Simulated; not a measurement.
**Na2C3: a trial structure relaxed**

Where does this trial cell of Na2C3 go when cell and atoms are let free?

Program: an electronic-structure code. Level of theory: DFT PBE, scalar-relativistic, plane waves, PAW. These are calculated values, not measurements.

## (1) The structure to begin with

The structure is trigonal, space group R-3m (No. 166). Conventional cell: a = 6.745 Å, b = 6.745 Å, c = 8.060 Å, α = 90.00°, β = 90.00°, γ = 120.00°. Around Na (site symmetry 3m) lie 3 C at 1.95 Å. C (site symmetry 2/m) is surrounded by 2 Na at 1.95 Å.

Structure file:

```
Na C
1.0
     3.37245    1.94709    2.68675
    -3.37245    1.94709    2.68675
     0.00000   -3.89417    2.68675
Na C
2 3
Direct
  0.81876 0.81876 0.81876
  0.18124 0.18124 0.18124
  0.00000 0.50000 0.00000
  0.00000 0.00000 0.50000
  0.50000 0.00000 0.00000
```

A structure generator made this guess: species swapped into a database cell of Br2Cl3 (R-3m, No. 166), with Na on the Br sites and C on the Cl sites. Its size is a rough estimate.

## (2) The guess as it stands, on a coarse mesh

input.yaml

```yaml
crystal:
  lattice:
    - [3.37245066, 1.9470853, 2.68674923]
    - [-3.37245066, 1.9470853, 2.68674923]
    - [0.0, -3.89417059, 2.68674923]
  atoms:
    - { symbol: Na, position: [0.81875676, 0.81875676, 0.81875676] }
    - { symbol: Na, position: [0.18124324, 0.18124324, 0.18124324] }
    - { symbol: C, position: [0.0, 0.5, 0.0] }
    - { symbol: C, position: [0.0, 0.0, 0.5] }
    - { symbol: C, position: [0.5, 0.0, 0.0] }
basis:
  ecutwfc: 420
kpoints:
  mp_grid: { grid: [6, 6, 6] }
hamiltonian:
  xc: pbe
scf:
  occupations: { method: gaussian, width: 0.1 }
  lower_state_search: "off"
output:
  forces: true
  stress: true
  eigenvalues: true
```

Started as:

```bash
$ dft run input.yaml --threads 1 --pin off --max-ram 2048MiB --backend cpu --events-out ev --progress --plain --runs-dir out
```

The program printed (excerpt; [...] marks lines left out):

```text
[...]
SCF converged after 8 iterations
Free energy (F): -3703.111963 eV
[...]
E sigma→0 (E₀):  -3703.098664 eV
Entropy (-TS):   -0.026598 eV (-5.320 meV/atom)
Fermi energy:    0.624188 eV
[...]
--- Forces (eV/Å), atoms counted from 1 ---
  atom   1  Na     0.00000000    -0.00000000    -1.11079153
  atom   2  Na     0.00000000     0.00000000     1.11079153
  atom   3  C      0.00000000     0.00000000    -0.00000000
  atom   4  C      0.00000000    -0.00000000    -0.00000000
  atom   5  C     -0.00000000     0.00000000     0.00000000
[...]
--- Stress (GPa, compression-positive) ---
       24.753663       0.000000      -0.000000
        0.000000      24.753663      -0.000000
       -0.000000      -0.000000      -8.991669
  P = ⅓ Tr σ = 13.5052 GPa (135.052 kbar)
--- Band table (eV; the first three rows and the last of 32) ---
  k-point 0: bands = ["-50.0062", "-49.9981", "-22.1050", "-22.1050", "-22.0891", "-22.0891", "-21.9259", "-21.8341", "-8.8688", "-7.1453", "-7.1453", "-0.5760", "-0.5760", "-0.3795", "1.2200", "1.2200", "1.2514", "1.5590", "1.5590", "2.1157"]
[...]
```

Wall time 3.5 s (1 thread of Arm Neoverse V1, shared host); peak memory 0.34 GiB.

Read-out: pressure 13.5 GPa, largest force 1.11 eV/Å, gap on this mesh none (metal). A guess like this is first relaxed loosely on the coarse mesh.

## (3) A loose first relaxation

input.yaml, as its differences from that of step 2:

```diff
@@ -24 +24,6 @@
   eigenvalues: true
+relax:
+  adjacent_minimum: "off"
+  f_tol: 0.04
+  max_steps: 70
+  cell: { stress_tol: 0.4 }
```

Started as:

```bash
$ dft run input.yaml --threads 1 --pin off --max-ram 2048MiB --backend cpu --events-out ev --progress --plain --runs-dir out
```

The program printed:

```text
Warning: RAYON_NUM_THREADS=1 ignored (pool sized by the plan → 1); use --threads N
Engine: dft, aarch64-unknown-linux-gnu
Pseudopotentials: kind: paw
Pseudopotential: Na, paw, valence charge 9, recommended cutoff 420 eV (normal), Na.paw
Pseudopotential: C, paw, valence charge 4, recommended cutoff 420 eV (normal), C.paw
Functional definition: PBE
  parameter kappa = 0.804
  parameter beta = 0.06672455060314922
  exchange = pbe_x(kappa = kappa, mu = beta*pi^2/3)
  correlation = pbe_c(beta = beta)
Crystal: 5 atoms, lattice volume = 105.854 Å³
Basis set: ecut = 420 eV, 2055 PW (Γ), exchange–correlation on 64×64×64 points (8 copies of the dense FFT grid, shifted against one another)
Bands: 20, of which v1, the nominal top of the filled ones, is band 15 counted from 1 (14 counted from 0)
Symmetry: 12 space group operations
Space group: R-3m (ITA 166), of the structure as read, at distance tolerance 4.7e-5 Å
k-points: 32 of 216
Non-local potential: Na, projectors of the file, l = 0: 3, l = 1: 2, l = 2: 1
Non-local potential: C, projectors of the file, l = 0: 2, l = 1: 2, l = 2: 1
PAW form: soft (Blöchl's): semilocal exchange-correlation on the pseudo side does not see the compensation charge
PAW one-centre angular grid: Na, 110 points (default); XC on 64 Gauss nodes
PAW one-centre angular grid: C, 110 points (default); XC on 64 Gauss nodes
Initial density: superposition of atomic densities (neutral atoms: chi_scale 0, normalization atom), corrected by the library's trained network
Initial wavefunctions: pseudopotential atomic-orbital guess
Functional: x = pbe(κ = 0.804, μ = 0.2195149727645171), c = pbe(β = 0.06672455060314922)
SCF iter   1: F=—  HF=-3703.149089 eV  |F-HF|=—  |Δ(HF+E_count)|=         —  Δρ=1.49e-2  dr2=1.40e-1  ethr=1.77e-3  ⟨swp⟩=5.7  Hψ=2638  notcnv=0
preconditioner: auto → LDOS  [metal: Δε(μ)=0.003 eV  Ē_g=4.732 eV  σ=0.100 eV  W_gap=0.02  n_scr=18 (ndim 8)  ℏωp=13.5 eV  f_vac=0.156  D(μ)=5.33/eV (n_scr^D=56)  β→1.0]
SCF iter   2: F=—  HF=-3703.107385 eV  |F-HF|=—  |Δ(HF+E_count)|=   4.17e-2  Δρ=6.08e-3  dr2=1.49e-2  ethr=4.67e-4  ⟨swp⟩=2.6  Hψ=1364  notcnv=0  defer=3
SCF iter   3: F=—  HF=-3703.111446 eV  |F-HF|=—  |Δ(HF+E_count)|=   4.06e-3  Δρ=1.24e-3  dr2=1.70e-3  ethr=4.97e-5  ⟨swp⟩=2.8  Hψ=1139  notcnv=0  defer=3
SCF iter   4: F=—  HF=-3703.111771 eV  |F-HF|=—  |Δ(HF+E_count)|=   3.24e-4  Δρ=6.63e-4  dr2=3.33e-4  ethr=5.66e-6  ⟨swp⟩=2.0  Hψ=1039  notcnv=0  defer=3
SCF iter   5: F=—  HF=-3703.111831 eV  |F-HF|=—  |Δ(HF+E_count)|=   6.09e-5  Δρ=2.09e-4  dr2=4.19e-5  ethr=1.11e-6  ⟨swp⟩=2.0  Hψ=1044  notcnv=0  defer=3
SCF iter   6: F=—  HF=-3703.111962 eV  |F-HF|=—  |Δ(HF+E_count)|=   1.31e-4  Δρ=8.20e-5  dr2=5.06e-6  ethr=1.40e-7  ⟨swp⟩=2.0  Hψ=1054  notcnv=0  defer=2
SCF iter   7: F=—  HF=-3703.111963 eV  |F-HF|=—  |Δ(HF+E_count)|=   1.05e-6  Δρ=1.20e-5  dr2=1.44e-7  ethr=1.69e-8  ⟨swp⟩=2.2  Hψ=929  notcnv=0  defer=2
SCF iter   8: F=-3703.111963 eV  HF=-3703.111963 eV  |F-HF|=9.90e-9  |Δ(HF+E_count)|=   1.42e-7  Δρ=2.80e-6  dr2=4.77e-9  ethr=3.33e-10  ⟨swp⟩=5.2  Hψ=2343  notcnv=0
SCF 1 converged in 8 iterations: F = -3703.111963 eV  dr2 = 4.77e-9
relax step   1: F+E_penalty+E_count = -3703.11196333 eV  Δ(F+E_penalty+E_count) = +0.000e0 eV  max|allowed force component| = 1.111e0 eV/Å  Δτ_max = 0.0000 Å  P = +13.505 GPa  Ω = 105.854 Å³  (8 SCF iters, dr2 threshold 1.00e-7 eV, accepted)
Crystal: 5 atoms, lattice volume = 108.560 Å³
Basis set: ecut = 420 eV, 2103 PW (Γ), exchange–correlation on 64×64×64 points (8 copies of the dense FFT grid, shifted against one another)
Initial density: handed on by an earlier stage of this run
Initial wavefunctions: those handed on with the density
iter 1 solved again at ethr=2.78e-4 eV; its pass at ethr=3.10e-3 eV (dr2=8.33e-2 eV) is discarded
SCF iter   1: F=—  HF=-3704.681208 eV  |F-HF|=—  |Δ(HF+E_count)|=         —  Δρ=1.05e-2  dr2=8.40e-2  ethr=2.78e-4  ⟨swp⟩=1.0  Hψ=3386  notcnv=0
preconditioner: auto → LDOS  [metal: Δε(μ)=0.024 eV  Ē_g=4.807 eV  σ=0.100 eV  W_gap=0.13  n_scr=18 (ndim 8)  ℏωp=13.3 eV  f_vac=0.137  D(μ)=5.90/eV (n_scr^D=62)  β→1.0]
SCF iter   2: F=—  HF=-3704.653283 eV  |F-HF|=—  |Δ(HF+E_count)|=   2.79e-2  Δρ=5.27e-3  dr2=1.78e-2  ethr=2.78e-4  ⟨swp⟩=3.0  Hψ=1137  notcnv=0
SCF iter   3: F=—  HF=-3704.654230 eV  |F-HF|=—  |Δ(HF+E_count)|=   9.48e-4  Δρ=2.00e-3  dr2=4.39e-3  ethr=5.94e-5  ⟨swp⟩=2.2  Hψ=877  notcnv=0
SCF iter   4: F=—  HF=-3704.654584 eV  |F-HF|=—  |Δ(HF+E_count)|=   3.54e-4  Δρ=9.15e-4  dr2=9.17e-4  ethr=1.46e-5  ⟨swp⟩=2.0  Hψ=763  notcnv=0
SCF iter   5: F=—  HF=-3704.654557 eV  |F-HF|=—  |Δ(HF+E_count)|=   2.71e-5  Δρ=1.94e-4  dr2=3.40e-5  ethr=3.06e-6  ⟨swp⟩=2.0  Hψ=862  notcnv=0
SCF iter   6: F=—  HF=-3704.654727 eV  |F-HF|=—  |Δ(HF+E_count)|=   1.70e-4  Δρ=4.06e-5  dr2=1.06e-6  ethr=1.13e-7  ⟨swp⟩=2.0  Hψ=1124  notcnv=0
SCF iter   7: F=-3704.654727 eV  HF=-3704.654727 eV  |F-HF|=1.13e-7  |Δ(HF+E_count)|=   2.20e-7  Δρ=8.00e-6  dr2=7.45e-8  ethr=1.67e-9  ⟨swp⟩=5.0  Hψ=2585  notcnv=0
SCF 2 converged in 7 iterations: F = -3704.654727 eV  dr2 = 7.45e-8
relax step   2: F+E_penalty+E_count = -3704.65472750 eV  Δ(F+E_penalty+E_count) = -1.543e0 eV  max|allowed force component| = 1.180e0 eV/Å  Δτ_max = 0.0945 Å  P = +8.261 GPa  Ω = 108.560 Å³  energy of the carried Pulay correction = -2.352e-3 eV  (7 SCF iters, dr2 threshold 5.00e-7 eV, accepted)
Crystal: 5 atoms, lattice volume = 110.705 Å³
Basis set: ecut = 420 eV, 2151 PW (Γ), exchange–correlation on 64×64×64 points (8 copies of the dense FFT grid, shifted against one another)
iter 1 solved again at ethr=4.41e-4 eV; its pass at ethr=3.10e-3 eV (dr2=1.32e-1 eV) is discarded
SCF iter   1: F=—  HF=-3705.992568 eV  |F-HF|=—  |Δ(HF+E_count)|=         —  Δρ=1.27e-2  dr2=1.33e-1  ethr=4.41e-4  ⟨swp⟩=1.0  Hψ=3858  notcnv=0
preconditioner: auto → LDOS  [metal: Δε(μ)=0.004 eV  Ē_g=4.842 eV  σ=0.100 eV  W_gap=0.02  n_scr=24 (ndim 8)  ℏωp=13.2 eV  f_vac=0.116  D(μ)=5.08/eV (n_scr^D=44)  β→1.0]
SCF iter   2: F=—  HF=-3705.949424 eV  |F-HF|=—  |Δ(HF+E_count)|=   4.31e-2  Δρ=6.09e-3  dr2=2.44e-2  ethr=4.41e-4  ⟨swp⟩=2.0  Hψ=1206  notcnv=0
SCF iter   3: F=—  HF=-3705.947995 eV  |F-HF|=—  |Δ(HF+E_count)|=   1.43e-3  Δρ=1.67e-3  dr2=2.95e-3  ethr=8.13e-5  ⟨swp⟩=2.5  Hψ=1072  notcnv=0
SCF iter   4: F=—  HF=-3705.948235 eV  |F-HF|=—  |Δ(HF+E_count)|=   2.41e-4  Δρ=7.59e-4  dr2=6.49e-4  ethr=9.83e-6  ⟨swp⟩=2.4  Hψ=903  notcnv=0
SCF iter   5: F=—  HF=-3705.948370 eV  |F-HF|=—  |Δ(HF+E_count)|=   1.35e-4  Δρ=2.36e-4  dr2=3.70e-5  ethr=2.16e-6  ⟨swp⟩=2.0  Hψ=869  notcnv=0
SCF iter   6: F=—  HF=-3705.948525 eV  |F-HF|=—  |Δ(HF+E_count)|=   1.55e-4  Δρ=3.75e-5  dr2=7.98e-7  ethr=1.23e-7  ⟨swp⟩=2.0  Hψ=1114  notcnv=0
SCF iter   7: F=-3705.948527 eV  HF=-3705.948527 eV  |F-HF|=9.32e-8  |Δ(HF+E_count)|=   2.01e-6  Δρ=5.35e-6  dr2=3.32e-8  ethr=1.67e-9  ⟨swp⟩=5.0  Hψ=2584  notcnv=0
SCF 3 converged in 7 iterations: F = -3705.948527 eV  dr2 = 3.32e-8
relax step   3: F+E_penalty+E_count = -3705.94852728 eV  Δ(F+E_penalty+E_count) = -1.294e0 eV  max|allowed force component| = 1.113e0 eV/Å  Δτ_max = 0.1644 Å  P = +3.428 GPa  Ω = 110.705 Å³  energy of the carried Pulay correction = -4.175e-3 eV  (7 SCF iters, dr2 threshold 5.00e-7 eV, accepted)
[... from here on, the SCF cycles and remarks between the steps are left out ...]
relax step   4: F+E_penalty+E_count = -3706.76291852 eV  Δ(F+E_penalty+E_count) = -8.144e-1 eV  max|allowed force component| = 9.345e-1 eV/Å  Δτ_max = 0.1666 Å  P = +0.357 GPa  Ω = 109.361 Å³  energy of the carried Pulay correction = -3.037e-3 eV  (7 SCF iters, dr2 threshold 5.00e-7 eV, accepted)
relax step   5: F+E_penalty+E_count = -3707.30491321 eV  Δ(F+E_penalty+E_count) = -5.420e-1 eV  max|allowed force component| = 7.272e-1 eV/Å  Δτ_max = 0.1326 Å  P = -1.413 GPa  Ω = 105.299 Å³  energy of the carried Pulay correction = +4.905e-4 eV  (7 SCF iters, dr2 threshold 5.00e-7 eV, accepted)
relax step   6: F+E_penalty+E_count = -3707.71061534 eV  Δ(F+E_penalty+E_count) = -4.057e-1 eV  max|allowed force component| = 5.125e-1 eV/Å  Δτ_max = 0.0924 Å  P = -2.297 GPa  Ω = 99.740 Å³  energy of the carried Pulay correction = +5.544e-3 eV  (7 SCF iters, dr2 threshold 5.00e-7 eV, accepted)
relax step   7: F+E_penalty+E_count = -3708.03714753 eV  Δ(F+E_penalty+E_count) = -3.265e-1 eV  max|allowed force component| = 2.855e-1 eV/Å  Δτ_max = 0.0602 Å  P = -2.500 GPa  Ω = 93.394 Å³  energy of the carried Pulay correction = +1.166e-2 eV  (6 SCF iters, dr2 threshold 5.00e-7 eV, accepted)
relax step   8: F+E_penalty+E_count = -3708.30667062 eV  Δ(F+E_penalty+E_count) = -2.695e-1 eV  max|allowed force component| = 6.186e-2 eV/Å  Δτ_max = 0.0263 Å  P = -2.082 GPa  Ω = 86.847 Å³  energy of the carried Pulay correction = +1.839e-2 eV  (6 SCF iters, dr2 threshold 5.00e-7 eV, accepted)
relax step   9: F+E_penalty+E_count = -3708.51392580 eV  Δ(F+E_penalty+E_count) = -2.073e-1 eV  max|allowed force component| = 1.179e-1 eV/Å  Δτ_max = 0.0088 Å  P = -1.210 GPa  Ω = 80.710 Å³  energy of the carried Pulay correction = +2.513e-2 eV  (6 SCF iters, dr2 threshold 5.00e-7 eV, accepted)
relax step  10: F+E_penalty+E_count = -3708.63089343 eV  Δ(F+E_penalty+E_count) = -1.170e-1 eV  max|allowed force component| = 1.346e-1 eV/Å  Δτ_max = 0.0493 Å  P = +0.080 GPa  Ω = 75.045 Å³  energy of the carried Pulay correction = +3.176e-2 eV  (6 SCF iters, dr2 threshold 5.00e-7 eV, accepted)
relax step  11: F+E_penalty+E_count = -3708.63656439 eV  Δ(F+E_penalty+E_count) = -5.671e-3 eV  max|allowed force component| = 1.620e-2 eV/Å  Δτ_max = 0.0390 Å  P = +0.146 GPa  Ω = 73.978 Å³  energy of the carried Pulay correction = +3.306e-2 eV  (6 SCF iters, dr2 threshold 5.00e-7 eV, accepted)
relax step  12: F+E_penalty+E_count = -3708.63712276 eV  Δ(F+E_penalty+E_count) = -5.584e-4 eV  max|allowed force component| = 6.082e-2 eV/Å  Δτ_max = 0.0000 Å  P = +0.021 GPa  Ω = 74.702 Å³  energy of the carried Pulay correction = +3.218e-2 eV  (6 SCF iters, dr2 threshold 5.00e-7 eV, accepted)
relax step  13: F+E_penalty+E_count = -3708.63753464 eV  Δ(F+E_penalty+E_count) = -4.119e-4 eV  max|allowed force component| = 8.557e-3 eV/Å  Δτ_max = 0.0087 Å  P = -0.021 GPa  Ω = 74.634 Å³  energy of the carried Pulay correction = +3.226e-2 eV  (6 SCF iters, dr2 threshold 2.31e-7 eV, accepted)
relax step  14: F+E_penalty+E_count = -3708.67733634 eV  Δ(F+E_penalty+E_count) = -3.980e-2 eV  max|allowed force component| = 1.006e-2 eV/Å  Δτ_max = 0.0000 Å  P = +0.515 GPa  Ω = 74.634 Å³  stress off target by 8.67e-1 GPa  SCF on the basis re-selected at this cell (its energy is not comparable with the rows above)  (6 SCF iters)
relax step  15: F+E_penalty+E_count = -3708.67940507 eV  Δ(F+E_penalty+E_count) = -2.069e-3 eV  max|allowed force component| = 1.795e-3 eV/Å  Δτ_max = 0.0086 Å  P = +0.064 GPa  Ω = 75.131 Å³  energy of the carried Pulay correction = -5.562e-4 eV  (6 SCF iters, dr2 threshold 5.00e-7 eV, accepted)
iter 1 solved again at ethr=1.46e-7 eV; its pass at ethr=3.10e-3 eV (dr2=4.37e-5 eV) is discarded
SCF iter   1: F=—  HF=-3708.679443 eV  |F-HF|=—  |Δ(HF+E_count)|=         —  Δρ=2.02e-4  dr2=7.34e-7  ethr=1.46e-7  ⟨swp⟩=3.2  Hψ=4339  notcnv=0
preconditioner: auto → Kerker (q_TF=auto, 2.341 Å⁻¹)  [metal: Δε(μ)=0.011 eV  Ē_g=5.957 eV  σ=0.100 eV  W_gap=0.06  n_scr=12 (ndim 8)  ℏωp=16.0 eV  f_vac=0.000  D(μ)=4.32/eV (n_scr^D=42)]
SCF iter   2: F=—  HF=-3708.679851 eV  |F-HF|=—  |Δ(HF+E_count)|=   4.08e-4  Δρ=1.02e-4  dr2=1.74e-7  ethr=2.45e-9  ⟨swp⟩=2.1  Hψ=892  notcnv=0
SCF iter   3: F=—  HF=-3708.679984 eV  |F-HF|=—  |Δ(HF+E_count)|=   1.34e-4  Δρ=4.60e-6  dr2=9.80e-10  ethr=1.07e-11  ⟨swp⟩=3.4  Hψ=2649  notcnv=0
iter 4 did not close the SCF: its close was put off for the readings that it lacked (scf_convergence_deferred on its scf_iter line)
SCF iter   4: F=-3708.679984 eV  HF=-3708.679984 eV  |F-HF|=3.43e-10  |Δ(HF+E_count)|=   2.48e-7  Δρ=4.61e-7  dr2=1.56e-10  ethr=3.27e-12  ⟨swp⟩=2.0  Hψ=1059  notcnv=0
iter 5 did not close the SCF: its close was put off for the readings that it lacked (scf_convergence_deferred on its scf_iter line)
SCF iter   5: F=-3708.679984 eV  HF=-3708.679984 eV  |F-HF|=5.46e-12  |Δ(HF+E_count)|=  3.68e-10  Δρ=1.76e-7  dr2=2.36e-11  ethr=1.00e-12  ⟨swp⟩=3.0  Hψ=1095  notcnv=0
SCF iter   6: F=-3708.679984 eV  HF=-3708.679984 eV  |F-HF|=2.73e-12  |Δ(HF+E_count)|=  1.00e-11  Δρ=5.33e-8  dr2=2.17e-12  ethr=1.00e-12  ⟨swp⟩=2.0  Hψ=1690  notcnv=0
SCF 16 converged in 6 iterations: F = -3708.679984 eV  dr2 = 2.17e-12
relax step  16: F+E_penalty+E_count = -3708.67998437 eV  Δ(F+E_penalty+E_count) = -5.793e-4 eV  max|allowed force component| = 1.810e-3 eV/Å  Δτ_max = 0.0000 Å  P = +0.076 GPa  Ω = 75.131 Å³  stress off target by 1.14e-1 GPa  SCF on the basis re-selected at this cell (its energy is not comparable with the rows above)  (6 SCF iters)
basis re-selected at this cell: Δ(F+E_penalty+E_count) = -5.793e-4 eV, ΔP = +0.012 GPa vs the last step (what re-selecting the basis moved, of the pressure what is left beyond the Pulay correction that the steps carried, after the strain that the cell walked since its last selection, with what the two solves' SCF thresholds leave and, on support functions, any second-order correction that the steps lacked; it is no measure of the basis error at this ecutwfc). This SCF's stress stands 1.14e-1 GPa from its target on what of the cell is left free (relax.cell.stress_tol is 4.00e-1 GPa) and its largest allowed force component is 1.81e-3 eV/Å (relax.f_tol is 4.00e-2 eV/Å): within both
SCF converged after 6 iterations
Free energy (F): -3708.679984 eV
Harris-Foulkes:  -3708.679984 eV  (|F-HF|=2.73e-12)
Internal energy: -3708.658367 eV  (E = F + TS)
E sigma→0 (E₀):  -3708.669176 eV
Entropy (-TS):   -0.021618 eV (-4.324 meV/atom)
Fermi energy:    3.337090 eV
--- Per-component energies (eV) ---
  E_band       = -448.451621
  E_kinetic    = 467.583303
  E_local      = -3028.295265  (includes V_loc(G=0)·N_el)
  E_nonlocal   = 317.537518
  E_hartree    = 1074.485867
  E_xc         = -210.488833
  E_vxc        = -263.054976  (∫ρ·V_xc dr)
  E_paw        = -818.030486  (= ΣΔE_a)
  E_vpaw       = -91.193923  (= ΣTr[D̂ρ^β])
  E_aug_tail   = 0.000007  (compensation charges beyond the density's cutoff)
  E_ewald      = -1511.450478
  E_smearing   = -0.021618  (= −TS)
  E_closure    = -0.000000  (closes the sum)
  Σ components = -3708.679984   (vs F -3708.679984, Δ=0.00e0)
--- Forces (eV/Å), atoms counted from 1 ---
  atom   1  Na    -0.00000000     0.00000000     0.00180966
  atom   2  Na     0.00000000    -0.00000000    -0.00180966
  atom   3  C     -0.00000000    -0.00000000     0.00000000
  atom   4  C     -0.00000000     0.00000000    -0.00000000
  atom   5  C      0.00000000     0.00000000    -0.00000000
  max |Σ_I F_I| component: 1.71e-30 eV/Å
--- Stress (GPa, compression-positive) ---
        0.114258      -0.000000      -0.000000
       -0.000000       0.114258      -0.000000
       -0.000000      -0.000000      -0.001982
  P = ⅓ Tr σ = 0.0755 GPa (0.755 kbar)
--- Band table (eV; the first three rows and the last of 32) ---
  k-point 0: bands = ["-48.3494", "-48.0825", "-21.0364", "-20.1871", "-20.1871", "-19.9597", "-19.9597", "-19.6418", "-7.2512", "-3.7593", "-3.7593", "1.5402", "1.5402", "1.7158", "3.1762", "3.1762", "3.4404", "6.7004", "6.8232", "6.8232"]
  k-point 1: bands = ["-48.3347", "-48.0979", "-20.9541", "-20.1741", "-20.1734", "-19.9749", "-19.9739", "-19.7327", "-7.0673", "-4.0447", "-3.8515", "1.4942", "1.8487", "1.9903", "2.8871", "3.2326", "3.3275", "6.2667", "6.4342", "6.7929"]
  k-point 2: bands = ["-48.2972", "-48.1367", "-20.7354", "-20.1393", "-20.1376", "-20.0142", "-20.0107", "-19.9684", "-6.5639", "-4.7300", "-4.0192", "1.3457", "2.1744", "2.6899", "2.6992", "3.0939", "3.7351", "5.2126", "5.5175", "6.8004"]
  k-point 31: bands = ["-48.2687", "-48.1658", "-20.5416", "-20.1700", "-20.1076", "-20.1076", "-20.0503", "-20.0503", "-5.6601", "-5.6601", "-3.2882", "0.3108", "0.6169", "0.6169", "3.6438", "3.6438", "4.2913", "6.8170", "6.8170", "7.0336"]
--- Relaxed structure (14 steps of the walk, 14 accepted, 2 SCFs on fresh bases) ---
  F+E_penalty+E_count = -3708.67998437 eV   max|allowed force component| = 1.810e-3 eV/Å   (the final SCF, on the basis selected at the relaxed cell)
  cell:  # Å, volume = 75.1313 Å³
    - [3.8243037001209883, 2.207962771647649, 1.4829472429457837]
    - [-3.8243037001209883, 2.207962771647649, 1.4829472429457837]
    - [-4.522366729938909e-34, -4.4159255405355555, 1.4829472470547689]
  atoms:
    - { symbol: Na, position: [0.7393516062123174, 0.7393516062123174, 0.7393516062123174] }
    - { symbol: Na, position: [0.26064839378768245, 0.26064839378768245, 0.26064839378768245] }
    - { symbol: C, position: [0.0, 0.5, -2.7755575615628914e-17] }
    - { symbol: C, position: [0.0, 0.0, 0.5] }
    - { symbol: C, position: [0.5, 0.0, -2.7755575615628914e-17] }
```

Wall time 57 s (1 thread of Arm Neoverse V1, shared host); peak memory 0.36 GiB.

Relaxation path:

| step | energy from step 1 (eV/cell) | largest force component (eV/Å) | pressure (GPa) | volume (Å³) |
| --- | --- | --- | --- | --- |
| 1 | 0.0000 | 1.1108 | 13.51 | 105.85 |
| 2 | -1.5428 | 1.1801 | 8.26 | 108.56 |
| 3 | -2.8366 | 1.1131 | 3.43 | 110.70 |
| 4 | -3.6510 | 0.9345 | 0.36 | 109.36 |
| 5 | -4.1930 | 0.7272 | -1.41 | 105.30 |
| 6 | -4.5987 | 0.5125 | -2.30 | 99.74 |
| 7 | -4.9252 | 0.2855 | -2.50 | 93.39 |
| 8 | -5.1947 | 0.0619 | -2.08 | 86.85 |
| 9 | -5.4020 | 0.1179 | -1.21 | 80.71 |
| 10 | -5.5189 | 0.1346 | 0.08 | 75.05 |
| 11 | -5.5246 | 0.0162 | 0.15 | 73.98 |
| 12 | -5.5252 | 0.0608 | 0.02 | 74.70 |
| 13 | -5.5256 | 0.0086 | -0.02 | 74.63 |
| 14 | -5.5654 | 0.0101 | 0.52 | 74.63 |
| 15 | -5.5674 | 0.0018 | 0.06 | 75.13 |
| 16 | -5.5680 | 0.0018 | 0.08 | 75.13 |

Step 1 is the start. Steps 14, 16 each repeat the geometry before them on a plane-wave basis chosen anew, so the energy can jump there without any move.

Lengths and angles in the start's conventional setting:

|  | before | after | change |
| --- | --- | --- | --- |
| a (Å) | 6.745 | 7.649 | +13.4 % |
| b (Å) | 6.745 | 7.649 | +13.4 % |
| c (Å) | 8.060 | 4.449 | -44.8 % |
| volume (Å³/atom) | 21.17 | 15.03 | -29.0 % |
| shortest distance (Å) | 1.951 | 2.130 | +9.2 % |
| space group (0.01 Å) | R-3m | R-3m | same |

Forces and stress were held to the start's 12 operations: a distortion of lower symmetry was not tested.

[end of part 1 of 2]
